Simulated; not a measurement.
# A two-dimensional sheet of SnO: a line through a two-coordinate scan

How does the energy of a two-dimensional sheet of SnO (4 atoms in the cell) vary with thickness: height of Sn4 above Sn1, all heights scaled alike, at lattice constant a of the sheet (both vectors scaled alike) = 3.948 Å?

Method: DFT PBE+D3(BJ), scalar-relativistic, plane waves, PAW.

23 further runs of the same task are left out: 23 set aside as unsound or not needed.

## (1) The starting structure

It takes space group P4/nmm (No. 129, tetragonal). Conventional cell: a = 3.948 Å, b = 3.948 Å, c = 30.634 Å, α = 90.00°, β = 90.00°, γ = 90.00°. Around Sn (site symmetry 4mm) lie 4 O at 2.26 Å. O (site symmetry -4m2) has 4 Sn at 2.26 Å as nearest neighbours.

Coordinates:

```xyz
4
Lattice="3.9480 0.0000 0.0000 0.0000 3.9480 0.0000 0.0000 0.0000 30.6344" Properties=species:S:1:pos:R:3 pbc="T T T"
Sn    3.9474    3.9474   14.2122
O     3.9474    1.9734   15.3172
O     1.9734    3.9474   15.3172
Sn    1.9734    1.9734   16.4222
```

This is the geometry of the first run shown, built on a cell relaxed beforehand with the same method.

## (2) What is varied

Atoms count from 1 in the order of the input.

The lattice constant and the thickness of a sheet are varied, nothing relaxed.

- lattice constant a of the sheet (both vectors scaled alike): 7 values from 3.630 to 4.012 Å
- thickness: height of Sn4 above Sn1, all heights scaled alike: 7 values from 2.210 to 2.518 Å

Nothing else is relaxed. Points are written as (first, second).

## (3) The run at (3.948 Å, 2.210 Å)

Along c the cell is not periodic, so the sheet has no images above or below.

input.yaml

```yaml
crystal:
  lattice:
    - [3.948, 5.5606e-06, 0.0]
    - [-5.4016e-06, 3.948, 0.0]
    - [0.0, 0.0, 30.6344295364]
  atoms:
    - { symbol: Sn, position: [0.9998502647, 0.9998502647, 0.4639301462] }
    - { symbol: O, position: [0.9998512697, 0.499850813, 0.5000006574] }
    - { symbol: O, position: [0.499850813, 0.9998512697, 0.5000006574] }
    - { symbol: Sn, position: [0.4998491665, 0.4998491665, 0.5360711991] }
  periodic: [true, true, false]
basis:
  ecutwfc: 420
kpoints:
  mp_grid: { grid: [6, 6, 1] }
hamiltonian:
  xc: pbe
  dispersion: d3bj
scf:
  occupations: { method: gaussian, width: 0.02 }
output:
  forces: true
  stress: true
  eigenvalues: true
```

Run with:

```bash
dft run input.yaml --threads 1 --pin off --max-ram 3072MiB --backend cpu --events-out ev --progress --plain --runs-dir out
```

The log of the run:

```text
Warning: the atoms were moved onto the symmetric positions of the space group found under crystal.symmetry.tolerance 1.0e-5 (fractional; no operation is sought that the atoms, as they stand in a round, miss by more than twice it, and no atom is moved by as much as it), and the run uses the moved positions. Before a round's move an operation carried an atom to 1.35e-5 Å from where it should land, the largest such distance. Atom 3 (counting from 0) moved farthest, by 2.17e-5 Å; the longest move in fractions of the cell, of whichever atom, is 0.18 of the tolerance, in 1 round. To run the atoms as typed, lower crystal.symmetry.tolerance until the operations that they miss are no longer found, or set crystal.symmetry.detect: false (a key that needs symmetry detection or time reversal refuses this as the deck is read). The positions used, in the order of the run's atom list: position: [0.999850378475, 0.999850378475, 0.46392947355]; position: [0.999850378475, 0.499850378475, 0.5]; position: [0.499850378475, 0.999850378475, 0.5]; position: [0.499850378475, 0.499850378475, 0.53607052645]; The lattice was moved too: crystal.lattice misses the space group found at crystal.symmetry.tolerance 1.0e-5 in a digit that the deck types, which is why this is a warning: making the lattice exact moves one of its numbers by a whole unit of that number's last typed decimal, or more. The operation that it misses by the most changes a squared length by the fraction 8.05e-8. The run uses the lattice that is a stretch of the typed one, with no rotation, onto the one that keeps every operation to a double's rounding (on a very oblique basis the stretch itself rounds by more); the deck's lattice vector that moved farthest moved by 7.95e-8 Å. To run the lattice as typed, set crystal.symmetry.detect: false, as for the atoms. crystal.lattice made exact, in Å and degrees: [[3.948000000000001, 5.481100000000001e-6, 0.0], [-5.481100000000001e-6, 3.948000000000001, 0.0], [0.0, 0.0, 30.6344295364]]. Pasted over the deck's crystal.lattice, beside positions in fractional coordinates, it runs the same cell (given as lengths and angles, that cell in the form's own orientation, a rigid turn of the misfit's size from the one run here, for which a checkpoint.post_process_only pass over this run's state can be refused: where this run relaxes nothing, give such a pass this deck's own crystal.lattice, as typed; behind a relaxation, as crystal.lattice, the state's own cell, identity.cell in its checkpoint.json), and a matrix so pasted ends this notice, except on a very skew basis of the lattice, where the rounding of the pasted numbers themselves can read as a misfit: the cell is then moved again, and that move is told again. The lattice as run is in this notice's lattice.as_run_ang field (Run.prep()["deck_notices"] in Python, the deck_notice line of an events file, deck_notices of dft run --dry-run=json, or deck_notices in record.json in the deck's checkpoint.write directory).
Warning: RAYON_NUM_THREADS=1 ignored (pool sized by the plan → 1); use --threads N
Engine: dft, x86_64-unknown-linux-gnu
Pseudopotentials: kind: paw
Pseudopotential: Sn, paw, valence charge 14, recommended cutoff 420 eV (normal), Sn.paw
Pseudopotential: O, paw, valence charge 6, recommended cutoff 420 eV (normal), O.paw
Functional definition: PBE
  parameter kappa = 0.804
  parameter beta = 0.06672455060314922
  exchange = pbe_x(kappa = kappa, mu = beta*pi^2/3)
  correlation = pbe_c(beta = beta)
Crystal: 4 atoms, lattice volume = 477.490 Å³
Basis set: ecut = 420 eV, 9375 PW (Γ), exchange–correlation on 54×54×432 points (8 copies of the dense FFT grid, shifted against one another)
Bands: 24, of which v1, the nominal top of the filled ones, is band 20 counted from 1 (19 counted from 0)
Symmetry: 16 space group operations
Space group: P4/nmm (ITA 129), of the structure as read, at distance tolerance 7.8e-5 Å
k-points: 10 of 36
Non-local potential: Sn, projectors of the file, l = 0: 2, l = 1: 2, l = 2: 2, l = 3: 2
Non-local potential: O, projectors of the file, l = 0: 2, l = 1: 2, l = 2: 1
PAW form: soft (Blöchl's): semilocal exchange-correlation on the pseudo side does not see the compensation charge
PAW one-centre angular grid: Sn, 590 points (default); XC on 64 Gauss nodes
PAW one-centre angular grid: O, 110 points (default); XC on 64 Gauss nodes
Initial density: superposition of atomic densities (neutral atoms: chi_scale 0, normalization atom), corrected by the library's trained network
Initial wavefunctions: pseudopotential atomic-orbital guess
Functional: x = pbe(κ = 0.804, μ = 0.2195149727645171), c = pbe(β = 0.06672455060314922)
SCF iter   1: F=—  HF=-13183.727044 eV  |F-HF|=—  |Δ(HF+E_count)|=         —  Δρ=1.77e-3  dr2=4.43e-2  ethr=1.77e-3  ⟨swp⟩=10.2  Hψ=1421  notcnv=0
preconditioner: auto → Resta (q_TF=auto, 1.805 Å⁻¹)  ε∞=1.4  [insulator: Δε(μ)=2.487 eV  Ē_g=17.421 eV  σ=0.020 eV  W_gap=1.00  n_scr=52 (ndim 8)  ℏωp=10.7 eV  f_vac=0.794  D(μ)=0.00/eV (n_scr^D=0)  ε∞_Penn≈1.4  vacuum switching on, ρ_ref=2.2e-2 e/Å³]
SCF iter   2: F=—  HF=-13183.727111 eV  |F-HF|=—  |Δ(HF+E_count)|=   6.71e-5  Δρ=2.43e-3  dr2=3.24e-2  ethr=1.11e-4  ⟨swp⟩=4.9  Hψ=702  notcnv=0
SCF iter   3: F=—  HF=-13183.721046 eV  |F-HF|=—  |Δ(HF+E_count)|=   6.06e-3  Δρ=3.09e-4  dr2=8.83e-4  ethr=8.10e-5  ⟨swp⟩=3.2  Hψ=394  notcnv=0
SCF iter   4: F=—  HF=-13183.723041 eV  |F-HF|=—  |Δ(HF+E_count)|=   1.99e-3  Δρ=1.18e-4  dr2=1.34e-4  ethr=2.21e-6  ⟨swp⟩=3.5  Hψ=574  notcnv=0
SCF iter   5: F=—  HF=-13183.723639 eV  |F-HF|=—  |Δ(HF+E_count)|=   5.98e-4  Δρ=4.01e-5  dr2=8.01e-6  ethr=3.36e-7  ⟨swp⟩=4.1  Hψ=564  notcnv=0
SCF iter   6: F=—  HF=-13183.723715 eV  |F-HF|=—  |Δ(HF+E_count)|=   7.59e-5  Δρ=8.73e-6  dr2=7.55e-7  ethr=2.00e-8  ⟨swp⟩=3.4  Hψ=528  notcnv=0
SCF iter   7: F=-13183.723716 eV  HF=-13183.723716 eV  |F-HF|=6.53e-8  |Δ(HF+E_count)|=   1.53e-6  Δρ=1.22e-6  dr2=1.26e-8  ethr=2.50e-10  ⟨swp⟩=13.2  Hψ=1578  notcnv=0
SCF 1 converged in 7 iterations: F = -13183.723716 eV  dr2 = 1.26e-8
SCF converged after 7 iterations
Free energy (F): -13183.723716 eV
Harris-Foulkes:  -13183.723716 eV  (|F-HF|=6.53e-8)
Internal energy: -13183.723716 eV  (E = F + TS)
E sigma→0 (E₀):  -13183.723716 eV
Fermi energy:    -3.962500 eV
--- Per-component energies (eV) ---
  E_band       = -740.671447
  E_kinetic    = 721.012326
  E_local      = -62733.204456  (includes V_loc(G=0)·N_el)
  E_nonlocal   = 31.449164
  E_hartree    = 31198.799435
  E_xc         = -912.377337
  E_vxc        = -379.420999  (∫ρ·V_xc dr)
  E_paw        = -8586.505877  (= ΣΔE_a)
  E_vpaw       = -778.129168  (= ΣTr[D̂ρ^β])
  E_aug_tail   = 0.004756  (compensation charges beyond the density's cutoff)
  E_ewald      = 27097.615644
  E_disp       = -0.517373  (pairwise vdW)
  E_smearing   = -0.000000  (= −TS)
  E_closure    = 0.000000  (closes the sum)
  Σ components = -13183.723716   (vs F -13183.723716, Δ=0.00e0)
--- Forces (eV/Å), atoms counted from 1 ---
  atom   1  Sn     0.00000000    -0.00000000    -0.53862754
  atom   2  O     -0.00000000     0.00000000    -0.00000000
  atom   3  O      0.00000000    -0.00000000    -0.00000000
  atom   4  Sn     0.00000000    -0.00000000     0.53862754
  max |Σ_I F_I| component: 1.11e-16 eV/Å
--- 2D stress c σ (N/m, compression-positive) ---
       -1.283240      -0.000000       0.000000
       -0.000000      -1.283240       0.000000
        0.000000       0.000000       0.000000
  P = ½ c Tr σ = -1.2832 N/m
--- Band table (eV; the first three rows and the last of 10) ---
  k-point 0: bands = ["-25.9642", "-25.5833", "-25.5828", "-25.5828", "-25.5609", "-25.5442", "-25.5292", "-25.5180", "-25.5029", "-25.5029", "-23.8160", "-21.5965", "-11.8473", "-10.0874", "-10.0874", "-8.9583", "-7.3844", "-7.3287", "-7.3287", "-5.2180", "-2.7239", "-2.5585", "-0.1662", "-0.0888"]
  k-point 1: bands = ["-25.9491", "-25.6073", "-25.5845", "-25.5769", "-25.5671", "-25.5604", "-25.5374", "-25.5162", "-25.5015", "-25.4978", "-23.6377", "-21.7190", "-11.8576", "-10.0186", "-9.9265", "-9.5080", "-7.6225", "-7.5451", "-7.0231", "-5.2014", "-2.1673", "-1.9983", "-0.7425", "0.0880"]
  k-point 2: bands = ["-25.9066", "-25.7267", "-25.5875", "-25.5789", "-25.5624", "-25.5479", "-25.5192", "-25.5110", "-25.5010", "-25.4968", "-23.1849", "-22.0777", "-11.7860", "-10.5385", "-9.6458", "-9.4734", "-8.1474", "-8.1072", "-6.4698", "-5.2932", "-1.7015", "-1.4195", "-0.7897", "-0.4178"]
  k-point 9: bands = ["-25.8655", "-25.8655", "-25.5682", "-25.5682", "-25.5439", "-25.5439", "-25.4919", "-25.4919", "-25.4903", "-25.4903", "-22.4272", "-22.4272", "-12.8449", "-12.8449", "-8.9882", "-8.9882", "-6.6658", "-6.6658", "-5.9816", "-5.9816", "-2.1384", "-2.1384", "0.0190", "0.0190"]
```

Run time: 9 s. Hardware: 1 thread of AMD EPYC 7R43 (Zen 3), shared host; peak memory 0.61 GiB.

This gives gap on the mesh 2.48 eV; ionisation potential 5.20 eV; electron affinity 2.72 eV.

## (4) The run at (3.948 Å, 2.262 Å)

input.yaml

```yaml
crystal:
  lattice:
    - [3.948, 5.5606e-06, 0.0]
    - [-5.4016e-06, 3.948, 0.0]
    - [0.0, 0.0, 30.6344295364]
  atoms:
    - { symbol: Sn, position: [0.9998502647, 0.9998502647, 0.4630814279] }
    - { symbol: O, position: [0.9998512697, 0.499850813, 0.5000006571] }
    - { symbol: O, position: [0.499850813, 0.9998512697, 0.5000006571] }
    - { symbol: Sn, position: [0.4998491665, 0.4998491665, 0.5369199173] }
  periodic: [true, true, false]
basis:
  ecutwfc: 420
kpoints:
  mp_grid: { grid: [6, 6, 1] }
hamiltonian:
  xc: pbe
  dispersion: d3bj
scf:
  occupations: { method: gaussian, width: 0.02 }
output:
  forces: true
  stress: true
  eigenvalues: true
```

Run with:

```bash
dft run input.yaml --threads 1 --pin off --max-ram 3072MiB --backend cpu --events-out ev --progress --plain --runs-dir out
```

The log of the run:

```text
[... 35 lines left out ...]
SCF 1 converged in 8 iterations: F = -13183.741080 eV  dr2 = 7.37e-10
SCF converged after 8 iterations
an eigenvalue changed by more than its tolerance at an iteration that met the thresholds in force, so the SCF went on 1 time: the last check found none over its tolerance
Free energy (F): -13183.741080 eV
Harris-Foulkes:  -13183.741080 eV  (|F-HF|=4.47e-10)
Internal energy: -13183.741080 eV  (E = F + TS)
E sigma→0 (E₀):  -13183.741080 eV
Fermi energy:    -3.898560 eV
--- Per-component energies (eV) ---
  E_band       = -737.346729
  E_kinetic    = 719.931996
  E_local      = -62547.503293  (includes V_loc(G=0)·N_el)
  E_nonlocal   = 31.346369
  E_hartree    = 31107.880966
  E_xc         = -912.055232
  E_vxc        = -378.983144  (∫ρ·V_xc dr)
  E_paw        = -8586.322508  (= ΣΔE_a)
  E_vpaw       = -777.906058  (= ΣTr[D̂ρ^β])
  E_aug_tail   = 0.004746  (compensation charges beyond the density's cutoff)
  E_ewald      = 27003.491463
  E_disp       = -0.515586  (pairwise vdW)
  E_smearing   = -0.000000  (= −TS)
  E_closure    = 0.000000  (closes the sum)
  Σ components = -13183.741080   (vs F -13183.741080, Δ=0.00e0)
--- Forces (eV/Å), atoms counted from 1 ---
  atom   1  Sn     0.00000000     0.00000000    -0.12979857
  atom   2  O     -0.00000000     0.00000000     0.00000000
  atom   3  O     -0.00000000     0.00000000    -0.00000000
  atom   4  Sn     0.00000000     0.00000000     0.12979857
  max |Σ_I F_I| component: 9.05e-26 eV/Å
--- 2D stress c σ (N/m, compression-positive) ---
       -1.912618       0.000000       0.000000
        0.000000      -1.912618       0.000000
        0.000000       0.000000       0.000000
  P = ½ c Tr σ = -1.9126 N/m
--- Band table (eV; the first three rows and the last of 10) ---
  k-point 0: bands = ["-25.8813", "-25.5440", "-25.5352", "-25.5352", "-25.5199", "-25.4988", "-25.4828", "-25.4791", "-25.4618", "-25.4618", "-23.6399", "-21.4873", "-11.7996", "-9.8857", "-9.8857", "-8.9799", "-7.2718", "-7.1401", "-7.1401", "-5.2164", "-2.5939", "-2.5106", "-0.1658", "-0.0888"]
  k-point 1: bands = ["-25.8674", "-25.5570", "-25.5373", "-25.5307", "-25.5252", "-25.5158", "-25.4923", "-25.4805", "-25.4612", "-25.4572", "-23.4679", "-21.6052", "-11.7904", "-9.8331", "-9.7260", "-9.4528", "-7.5157", "-7.3561", "-6.9158", "-5.2034", "-2.0544", "-1.9465", "-0.7554", "0.0948"]
  k-point 2: bands = ["-25.8284", "-25.6621", "-25.5412", "-25.5353", "-25.5193", "-25.5085", "-25.4752", "-25.4745", "-25.4622", "-25.4556", "-23.0279", "-21.9516", "-11.6820", "-10.4251", "-9.4932", "-9.2758", "-8.0300", "-7.9164", "-6.4430", "-5.2975", "-1.7119", "-1.4215", "-0.7562", "-0.3803"]
  k-point 9: bands = ["-25.7942", "-25.7942", "-25.5287", "-25.5287", "-25.5022", "-25.5022", "-25.4513", "-25.4513", "-25.4503", "-25.4503", "-22.2838", "-22.2838", "-12.6549", "-12.6549", "-8.8736", "-8.8736", "-6.4949", "-6.4949", "-5.9982", "-5.9982", "-2.1635", "-2.1635", "-0.0347", "-0.0347"]
```

Run time: 11 s. Hardware: 1 thread of AMD EPYC 7R43 (Zen 3), shared host; peak memory 0.63 GiB.

This gives gap on the mesh 2.61 eV; ionisation potential 5.20 eV; electron affinity 2.59 eV.

## (5) Point (3.948 Å, 2.313 Å)

input.yaml

```yaml
crystal:
  lattice:
    - [3.948, 5.5606e-06, 0.0]
    - [-5.4016e-06, 3.948, 0.0]
    - [0.0, 0.0, 30.6344295364]
  atoms:
    - { symbol: Sn, position: [0.9998502647, 0.9998502647, 0.4622490312] }
    - { symbol: O, position: [0.9998512697, 0.499850813, 0.5000006567] }
    - { symbol: O, position: [0.499850813, 0.9998512697, 0.5000006567] }
    - { symbol: Sn, position: [0.4998491665, 0.4998491665, 0.5377523141] }
  periodic: [true, true, false]
basis:
  ecutwfc: 420
kpoints:
  mp_grid: { grid: [6, 6, 1] }
hamiltonian:
  xc: pbe
  dispersion: d3bj
scf:
  occupations: { method: gaussian, width: 0.02 }
output:
  forces: true
  stress: true
  eigenvalues: true
```

Run with:

```bash
dft run input.yaml --threads 1 --pin off --max-ram 3072MiB --backend cpu --events-out ev --progress --plain --runs-dir out
```

The log of the run:

```text
[... 35 lines left out ...]
SCF 1 converged in 8 iterations: F = -13183.737568 eV  dr2 = 8.81e-10
SCF converged after 8 iterations
an eigenvalue changed by more than its tolerance at an iteration that met the thresholds in force, so the SCF went on 1 time: the last check found none over its tolerance
Free energy (F): -13183.737568 eV
Harris-Foulkes:  -13183.737568 eV  (|F-HF|=6.09e-10)
Internal energy: -13183.737568 eV  (E = F + TS)
E sigma→0 (E₀):  -13183.737568 eV
Fermi energy:    -3.834817 eV
--- Per-component energies (eV) ---
  E_band       = -734.046557
  E_kinetic    = 718.889244
  E_local      = -62363.735179  (includes V_loc(G=0)·N_el)
  E_nonlocal   = 31.250322
  E_hartree    = 31017.892630
  E_xc         = -911.741741
  E_vxc        = -378.556575  (∫ρ·V_xc dr)
  E_paw        = -8586.142167  (= ΣΔE_a)
  E_vpaw       = -777.684941  (= ΣTr[D̂ρ^β])
  E_aug_tail   = 0.004736  (compensation charges beyond the density's cutoff)
  E_ewald      = 26910.358370
  E_disp       = -0.513784  (pairwise vdW)
  E_smearing   = -0.000000  (= −TS)
  E_closure    = -0.000000  (closes the sum)
  Σ components = -13183.737568   (vs F -13183.737568, Δ=0.00e0)
--- Forces (eV/Å), atoms counted from 1 ---
  atom   1  Sn     0.00000000     0.00000000     0.26664379
  atom   2  O      0.00000000     0.00000000    -0.00000000
  atom   3  O      0.00000000     0.00000000    -0.00000000
  atom   4  Sn     0.00000000     0.00000000    -0.26664379
  max |Σ_I F_I| component: 1.11e-16 eV/Å
--- 2D stress c σ (N/m, compression-positive) ---
       -2.470389      -0.000000       0.000000
       -0.000000      -2.470389       0.000000
        0.000000       0.000000       0.000000
  P = ½ c Tr σ = -2.4704 N/m
--- Band table (eV; the first three rows and the last of 10) ---
  k-point 0: bands = ["-25.8041", "-25.5058", "-25.4889", "-25.4889", "-25.4805", "-25.4546", "-25.4482", "-25.4325", "-25.4216", "-25.4216", "-23.4626", "-21.3739", "-11.7501", "-9.6858", "-9.6858", "-9.0010", "-7.1584", "-6.9535", "-6.9535", "-5.2154", "-2.4654", "-2.4637", "-0.1575", "-0.0804"]
  k-point 1: bands = ["-25.7912", "-25.5118", "-25.4915", "-25.4857", "-25.4849", "-25.4709", "-25.4483", "-25.4454", "-25.4216", "-25.4171", "-23.2967", "-21.4876", "-11.7238", "-9.6473", "-9.5272", "-9.4061", "-7.4078", "-7.1689", "-6.8008", "-5.2045", "-1.9458", "-1.8971", "-0.7662", "0.1095"]
  k-point 2: bands = ["-25.7551", "-25.6017", "-25.4966", "-25.4934", "-25.4773", "-25.4699", "-25.4382", "-25.4322", "-25.4238", "-25.4151", "-22.8695", "-21.8227", "-11.5813", "-10.3173", "-9.3381", "-9.0798", "-7.9119", "-7.7273", "-6.4097", "-5.2990", "-1.7236", "-1.4306", "-0.7229", "-0.3398"]
  k-point 9: bands = ["-25.7260", "-25.7260", "-25.4903", "-25.4903", "-25.4620", "-25.4620", "-25.4130", "-25.4130", "-25.4096", "-25.4096", "-22.1399", "-22.1399", "-12.4673", "-12.4673", "-8.7581", "-8.7581", "-6.3243", "-6.3243", "-6.0110", "-6.0110", "-2.1888", "-2.1888", "-0.0859", "-0.0859"]
```

It took 11 s on 1 thread of AMD EPYC 7R43 (Zen 3), shared host; peak memory 0.62 GiB.

From the log: gap on the mesh 2.74 eV; ionisation potential 5.20 eV; electron affinity 2.47 eV.

[end of part 1 of 3]
